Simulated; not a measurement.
# SrPb: how well frozen cores do

Does the method matter for SrPb? The same cell, functional and mesh are run with full-potential LAPW, PAW with frozen cores and all-electron PAW on datasets made for the crystal.

Method: DFT PBE, scalar-relativistic.

## (1) The structure to begin with

It takes space group Cmcm (No. 63, orthorhombic). Conventional cell: a = 5.018 Å, b = 12.230 Å, c = 4.648 Å, α = 90.00°, β = 90.00°, γ = 90.00°. Around Sr (site symmetry m2m) lie 7 Pb at 3.48 to 3.59 Å and 2 Sr at 3.98 Å. Around Pb (site symmetry m2m) lie 2 Pb at 3.01 Å.

As a file:

```
CELL_PARAMETERS angstrom
2.50900 -6.11500 0.00000
2.50900 6.11500 0.00000
0.00000 0.00000 4.64800
ATOMIC_POSITIONS crystal
Sr 0.86800 0.13200 0.75000
Sr 0.13200 0.86800 0.25000
Pb 0.57800 0.42200 0.75000
Pb 0.42200 0.57800 0.25000
```

Structure: COD 1522514, as refined from experiment and not relaxed.

Atoms are numbered in the order of the input: Sr1, Sr2, Pb3, Pb4.

## (2) Full-potential LAPW

Contents of input.yaml:

```yaml
crystal:
  lattice:
    - [2.509, -6.115, 0.0]
    - [2.509, 6.115, 0.0]
    - [0.0, 0.0, 4.648]
  atoms:
    - { symbol: Sr, position: [0.868, 0.132, 0.75] }
    - { symbol: Sr, position: [0.132, 0.868, 0.25] }
    - { symbol: Pb, position: [0.578, 0.422, 0.75] }
    - { symbol: Pb, position: [0.422, 0.578, 0.25] }
kpoints:
  mp_grid: { grid: [9, 9, 9] }
  band_path:
    path:
      - [0.0, 0.0, 0.0]
      - [-0.5, 0.5, 0.0]
      - [-0.2920870425, 0.7079129575, 0.0]
      - [0.2920870425, 0.2920870425, 0.0]
      - [0.0, 0.0, 0.0]
      - [0.0, 0.0, 0.5]
      - [0.2920870425, 0.2920870425, 0.5]
      - [-0.2920870425, 0.7079129575, 0.5]
      - [-0.5, 0.5, 0.5]
    npoints: 8
scf:
  occupations: { method: fermi_dirac, width: 0.05 }
hamiltonian:
  xc: pbe
  pseudopotentials: { kind: all_electron, lapw: { basis_error: 0.001 } }
output:
  forces: true
  stress: true
  eigenvalues: true
  fatbands: true
  populations: true
  dos: { projected: true, de: 0.2, e_range: [-14, 8] }
```

Log:

```text
Sr: projections on atomic orbitals take those of the free atom 1s2 2s2 2p6 3s2 3p6 3d10 4s2 4p6 5s2, of charge +0.00 (hamiltonian.pseudopotentials.projection_atoms)
Pb: projections on atomic orbitals take those of the free atom 1s2 2s2 2p6 3s2 3p6 3d10 4s2 4p6 4d10 4f14 5s2 5p6 5d10 6s2 6p2, of charge +0.00 (hamiltonian.pseudopotentials.projection_atoms)
LAPW: plane waves up to 7.701 Å⁻¹, error target 1.0e-3 eV per atom; small_component_spin mean_spin; Sr in spheres of 1.503 Å, 26 of its electrons in bands, Dirac shells []; Pb in spheres of 1.503 Å, 36 of its electrons in bands, Dirac shells []
Engine: dft
Pseudopotentials: kind: all_electron
Pseudopotential: Sr, LAPW, valence charge 26, Koelling and Harmon's equation, gaussian nucleus
Pseudopotential: Pb, LAPW, valence charge 36, Koelling and Harmon's equation, gaussian nucleus
Functional definition: PBE
  parameter kappa = 0.804
  parameter beta = 0.06672455060314922
  exchange = pbe_x(kappa = kappa, mu = beta*pi^2/3)
  correlation = pbe_c(beta = beta)
Crystal: 4 atoms, lattice volume = 142.624 Å³
Basis set: ecut = 225.96480369584836 eV, 1083 PW (Γ), FFT grids on a1+a2, a2, a3, exchange–correlation at level 2
Bands: 75, of which v1, the nominal top of the filled ones, is band 62 counted from 1 (61 counted from 0)
Symmetry: 8 space group operations
Space group: Cmcm (ITA 63), of the structure as read, at distance tolerance 5.2e-5 Å
k-points: 125 of 729
Non-local potential: Sr, projectors of the file, none
Non-local potential: Pb, projectors of the file, none
Initial density: superposition of atomic densities (chi_scale 0.1, normalization cell, long waves kept (reshape's long-wave potential 0.02 eV rms))
Initial wavefunctions: plane waves of lowest kinetic energy (no species holds an atomic orbital)
Functional: x = pbe(κ = 0.804, μ = 0.2195149727645171), c = pbe(β = 0.06672455060314922)
iter 1 solved again at ethr=7.25e-4 eV; its pass at ethr=1.00e-1 eV (dr2=8.99e-1 eV) is discarded
SCF iter   1: F=—  HF=-1309173.697795 eV  |F-HF|=—  |Δ(HF+E_count)|=         —  Δρ=1.25e-2  dr2=8.99e-1  ethr=7.25e-4  ⟨swp⟩=2.0  Hψ=55004  notcnv=0
preconditioner: auto → LDOS  [metal: Δε(μ)=0.002 eV  Ē_g=17.185 eV  σ=0.050 eV  W_gap=0.01  n_scr=40 (ndim 8)  ℏωp=20.6 eV  f_vac=0.067  D(μ)=1.35/eV (n_scr^D=2)  β→1.0]
iter 2 solved again at ethr=4.56e-5 eV; its pass at ethr=7.25e-4 eV (dr2=5.65e-2 eV) is discarded
SCF iter   2: F=—  HF=-1309173.553184 eV  |F-HF|=—  |Δ(HF+E_count)|=   1.45e-1  Δρ=3.85e-3  dr2=5.65e-2  ethr=4.56e-5  ⟨swp⟩=2.0  Hψ=49292  notcnv=0
SCF iter   3: F=—  HF=-1309173.532389 eV  |F-HF|=—  |Δ(HF+E_count)|=   2.08e-2  Δρ=1.94e-3  dr2=2.09e-2  ethr=4.56e-5  ⟨swp⟩=3.0  Hψ=30345  notcnv=0
SCF iter   4: F=—  HF=-1309173.505582 eV  |F-HF|=—  |Δ(HF+E_count)|=   2.68e-2  Δρ=8.90e-4  dr2=5.07e-3  ethr=1.69e-5  ⟨swp⟩=2.0  Hψ=27598  notcnv=0
SCF iter   5: F=—  HF=-1309173.501934 eV  |F-HF|=—  |Δ(HF+E_count)|=         —  Δρ=2.75e-4  dr2=3.93e-4  ethr=4.09e-6  ⟨swp⟩=3.0  Hψ=27870  notcnv=0
the basis was enlarged: its passes take 63.8 KiB over the memory plan, 1 of 1 planned eigensolver slots
SCF iter   6: F=—  HF=-1309173.501704 eV  |F-HF|=—  |Δ(HF+E_count)|=   2.29e-4  Δρ=6.77e-5  dr2=1.93e-5  ethr=3.17e-7  ⟨swp⟩=3.0  Hψ=28153  notcnv=0
SCF iter   7: F=—  HF=-1309173.501708 eV  |F-HF|=—  |Δ(HF+E_count)|=   3.49e-6  Δρ=1.74e-5  dr2=6.56e-7  ethr=1.56e-8  ⟨swp⟩=3.0  Hψ=28333  notcnv=0
SCF iter   8: F=-1309173.501708 eV  HF=-1309173.501708 eV  |F-HF|=6.68e-8  |Δ(HF+E_count)|=   6.22e-7  Δρ=5.20e-6  dr2=5.03e-8  ethr=5.29e-10  ⟨swp⟩=3.0  Hψ=28413  notcnv=0
SCF 1 converged in 8 iterations: F = -1309173.501708 eV  dr2 = 5.03e-8
NSCF: frozen V_eff on 65 k-points
SCF converged after 8 iterations
Free energy (F): -1309173.501708 eV
Harris-Foulkes:  -1309173.501708 eV  (|F-HF|=6.68e-8)
Internal energy: -1309173.488265 eV  (E = F + TS)
E sigma→0 (E₀):  -1309173.494987 eV
Entropy (-TS):   -0.013443 eV (-3.361 meV/atom)
Fermi energy:    11.491478 eV
--- Per-component energies (eV) ---
  E_band       = -9922.784377
  E_kinetic    = 1488118.640111
  E_xc         = -26889.922712
  E_electrostatic = -2770402.205664  (all electrons and nuclei)
  E_smearing   = -0.013443  (= −TS)
  E_closure    = 0.000000  (closes the sum)
  E_atoms      = -1309161.067760  (free atoms, spherical and without spin; not in F)
  Σ components = -1309173.501708   (vs F -1309173.501708, Δ=0.00e0)
  Basis errors (estimates in eV, not in F): energy 2.8e-4 per atom: plane waves 2.1e-4 (1.2e-4 summed), levels above the bands 1.1e-49, relativity 7.3e-8, radial functions 6.1e-5, core shells 8.8e-7; eigenvalues (radial functions only) 9.5e-6; not estimated: angular momenta, meshes, grids; target (lapw.basis_error) 1.0e-3; muffin-tin radii Sr 1.503 Å, Pb 1.503 Å
--- Forces (eV/Å), atoms counted from 1 ---
  atom   1  Sr     0.00000000     0.21882449     0.00000000
  atom   2  Sr     0.00000000    -0.21882449     0.00000000
  atom   3  Pb     0.00000000    -0.81787518     0.00000000
  atom   4  Pb     0.00000000     0.81787518     0.00000000
  max |Σ_I F_I| component: 0.00e0 eV/Å
--- Stress (GPa, compression-positive) ---
        1.700331       0.000000       0.000000
        0.000000       2.232941       0.000000
        0.000000       0.000000       2.400182
  P = ⅓ Tr σ = 2.1112 GPa (21.112 kbar)
--- Band table (eV; the first three rows and the last of 125) ---
  k-point 0: bands = ["-239.6198", "-239.6198", "-239.6189", "-239.6189", "-239.6118", "-239.6118", "-127.9209", "-127.9205", "-116.9708", "-116.9708", "-116.9708", "-116.9707", "-116.9528", "-116.9528", "-116.9512", "-116.9512", "-116.9432", "-116.9432", "-116.9352", "-116.9352", "-116.9339", "-116.9339", "-111.5630", "-111.5630", "-111.5624", "-111.5624", "-111.5591", "-111.5591", "-111.5553", "-111.5553", "-111.5550", "-111.5550", "-69.7880", "-69.7777", "-69.7621", "-69.7556", "-69.6986", "-69.6973", "-24.5879", "-24.5701", "-6.7454", "-6.6447", "-6.6219", "-6.6064", "-6.5460", "-6.5194", "-5.6320", "-5.4654", "-5.3540", "-5.3432", "-5.2572", "-5.1433", "-5.1170", "-5.1139", "-5.0695", "-4.9868", "1.2270", "4.4948", "9.3735", "10.1151", "10.3505", "11.4524", "12.2905", "12.4043", "13.3532", "13.5815", "14.4128", "14.5635", "14.7826", "14.8863", "15.1924", "15.4942", "16.1414", "16.5670", "16.9628"]
  k-point 1: bands = ["-239.6198", "-239.6198", "-239.6189", "-239.6189", "-239.6118", "-239.6118", "-127.9209", "-127.9205", "-116.9708", "-116.9708", "-116.9708", "-116.9707", "-116.9528", "-116.9528", "-116.9512", "-116.9512", "-116.9432", "-116.9432", "-116.9352", "-116.9352", "-116.9339", "-116.9339", "-111.5630", "-111.5630", "-111.5624", "-111.5624", "-111.5591", "-111.5591", "-111.5553", "-111.5553", "-111.5550", "-111.5550", "-69.7878", "-69.7782", "-69.7618", "-69.7557", "-69.6986", "-69.6974", "-24.5872", "-24.5705", "-6.7401", "-6.6481", "-6.6261", "-6.6138", "-6.5493", "-6.5290", "-5.6271", "-5.4484", "-5.3600", "-5.3334", "-5.2615", "-5.1353", "-5.1261", "-5.1162", "-5.0681", "-4.9912", "1.3188", "4.4402", "9.4550", "9.6645", "10.1172", "12.0568", "12.1754", "12.4600", "13.1370", "13.2767", "13.7466", "14.8363", "14.9517", "15.1572", "15.8337", "15.9203", "16.1173", "16.7367", "16.9611"]
  k-point 2: bands = ["-239.6198", "-239.6198", "-239.6189", "-239.6189", "-239.6118", "-239.6118", "-127.9209", "-127.9206", "-116.9708", "-116.9708", "-116.9708", "-116.9707", "-116.9528", "-116.9528", "-116.9512", "-116.9512", "-116.9432", "-116.9432", "-116.9352", "-116.9352", "-116.9339", "-116.9339", "-111.5630", "-111.5630", "-111.5624", "-111.5624", "-111.5591", "-111.5591", "-111.5553", "-111.5553", "-111.5550", "-111.5550", "-69.7871", "-69.7794", "-69.7609", "-69.7561", "-69.6985", "-69.6975", "-24.5852", "-24.5715", "-6.7255", "-6.6561", "-6.6370", "-6.6319", "-6.5595", "-6.5531", "-5.6092", "-5.4039", "-5.3803", "-5.3093", "-5.2684", "-5.1499", "-5.1212", "-5.1197", "-5.0641", "-5.0037", "1.5889", "4.2313", "8.9491", "9.6679", "10.1380", "11.5665", "11.8660", "12.5881", "12.7029", "13.2720", "14.3398", "14.9995", "15.1275", "15.3711", "16.2891", "16.5326", "16.5975", "16.8978", "17.0369"]
  k-point 124: bands = ["-239.6198", "-239.6198", "-239.6189", "-239.6189", "-239.6118", "-239.6118", "-127.9207", "-127.9207", "-116.9708", "-116.9708", "-116.9708", "-116.9708", "-116.9528", "-116.9528", "-116.9512", "-116.9512", "-116.9432", "-116.9432", "-116.9352", "-116.9352", "-116.9339", "-116.9339", "-111.5630", "-111.5630", "-111.5624", "-111.5624", "-111.5591", "-111.5591", "-111.5553", "-111.5553", "-111.5550", "-111.5550", "-69.7846", "-69.7829", "-69.7585", "-69.7575", "-69.6981", "-69.6979", "-24.5781", "-24.5767", "-6.7310", "-6.7213", "-6.6634", "-6.6558", "-6.5549", "-6.5514", "-5.5252", "-5.4698", "-5.2789", "-5.2783", "-5.2705", "-5.2227", "-5.1160", "-5.1066", "-5.0515", "-5.0374", "2.7127", "3.3103", "8.0389", "8.5723", "10.5953", "10.9279", "12.3215", "12.6387", "14.0289", "14.0833", "14.3306", "14.4512", "14.7366", "15.0189", "15.6674", "16.1635", "17.6678", "17.6827", "18.0030"]
--- Löwdin populations: 4 sites ---
  site symbol       q [e]
     0     Sr     36.4531
     1     Sr     36.4531
     2     Pb     83.2508
     3     Pb     83.2508
  spilling = 0.002468 (of n_electrons = 240.000000)
```

It took 2.3 min on 1 thread, shared host.

Read from it: pressure 2.11 GPa; no gap; largest force 0.818 eV/Å.

Levels at the path's labelled points, in eV from the Fermi level:

| point | band 59 | band 60 | band 61 | band 62 | band 63 | band 64 | band 65 |
| --- | --- | --- | --- | --- | --- | --- | --- |
| Γ | -2.12 | -1.38 | -1.14 | -0.04 | 0.80 | 0.91 | 1.86 |
| Y | -1.27 | -1.20 | -1.01 | -0.94 | 0.22 | 1.83 | 1.98 |
| C0 | -3.38 | -1.55 | -1.40 | -1.14 | 0.21 | 1.27 | 1.79 |
| Σ0 | -3.38 | -1.55 | -1.40 | -1.14 | 0.21 | 1.27 | 1.79 |
| Γ | -2.12 | -1.38 | -1.14 | -0.04 | 0.80 | 0.91 | 1.86 |
| Z | -2.35 | -2.35 | -0.99 | -0.99 | -0.23 | -0.23 | 2.12 |
| A0 | -2.50 | -2.50 | -1.58 | -1.58 | 0.70 | 0.70 | 2.48 |
| E0 | -2.50 | -2.50 | -1.58 | -1.58 | 0.70 | 0.70 | 2.48 |
| T | -3.24 | -3.24 | -0.74 | -0.74 | 1.03 | 1.03 | 2.71 |

States per cell in windows of 1 eV (zero at the Fermi level; grid of 0.20 eV, so sharp peaks spill over the borders):

| from | to | total | Pb 6p | Pb 6s | Sr 5s |
| --- | --- | --- | --- | --- | --- |
| -10 | -9 | 1.44 | 0.13 | 1.12 | 0.14 |
| -9 | -8 | 0.81 | 0.11 | 0.66 | 0.03 |
| -8 | -7 | 1.18 | 0.15 | 0.96 | 0.04 |
| -7 | -6 | 0.49 | 0.07 | 0.39 | 0.02 |
| -6 | -5 | 0.00 | 0.00 | 0.00 | 0.00 |
| -5 | -4 | 0.00 | 0.00 | 0.00 | 0.00 |
| -4 | -3 | 0.47 | 0.33 | 0.01 | 0.11 |
| -3 | -2 | 2.43 | 1.90 | 0.09 | 0.32 |
| -2 | -1 | 3.42 | 2.88 | 0.09 | 0.19 |
| -1 | 0 | 1.51 | 1.17 | 0.03 | 0.05 |
| 0 | 1 | 2.64 | 1.21 | 0.14 | 0.20 |
| 1 | 2 | 2.57 | 0.73 | 0.12 | 0.29 |
| 2 | 3 | 4.05 | 0.65 | 0.12 | 0.50 |
| 3 | 4 | 4.91 | 0.39 | 0.07 | 0.40 |
| 4 | 5 | 6.21 | 0.37 | 0.04 | 0.43 |

(Continued in part 2 of 2.)
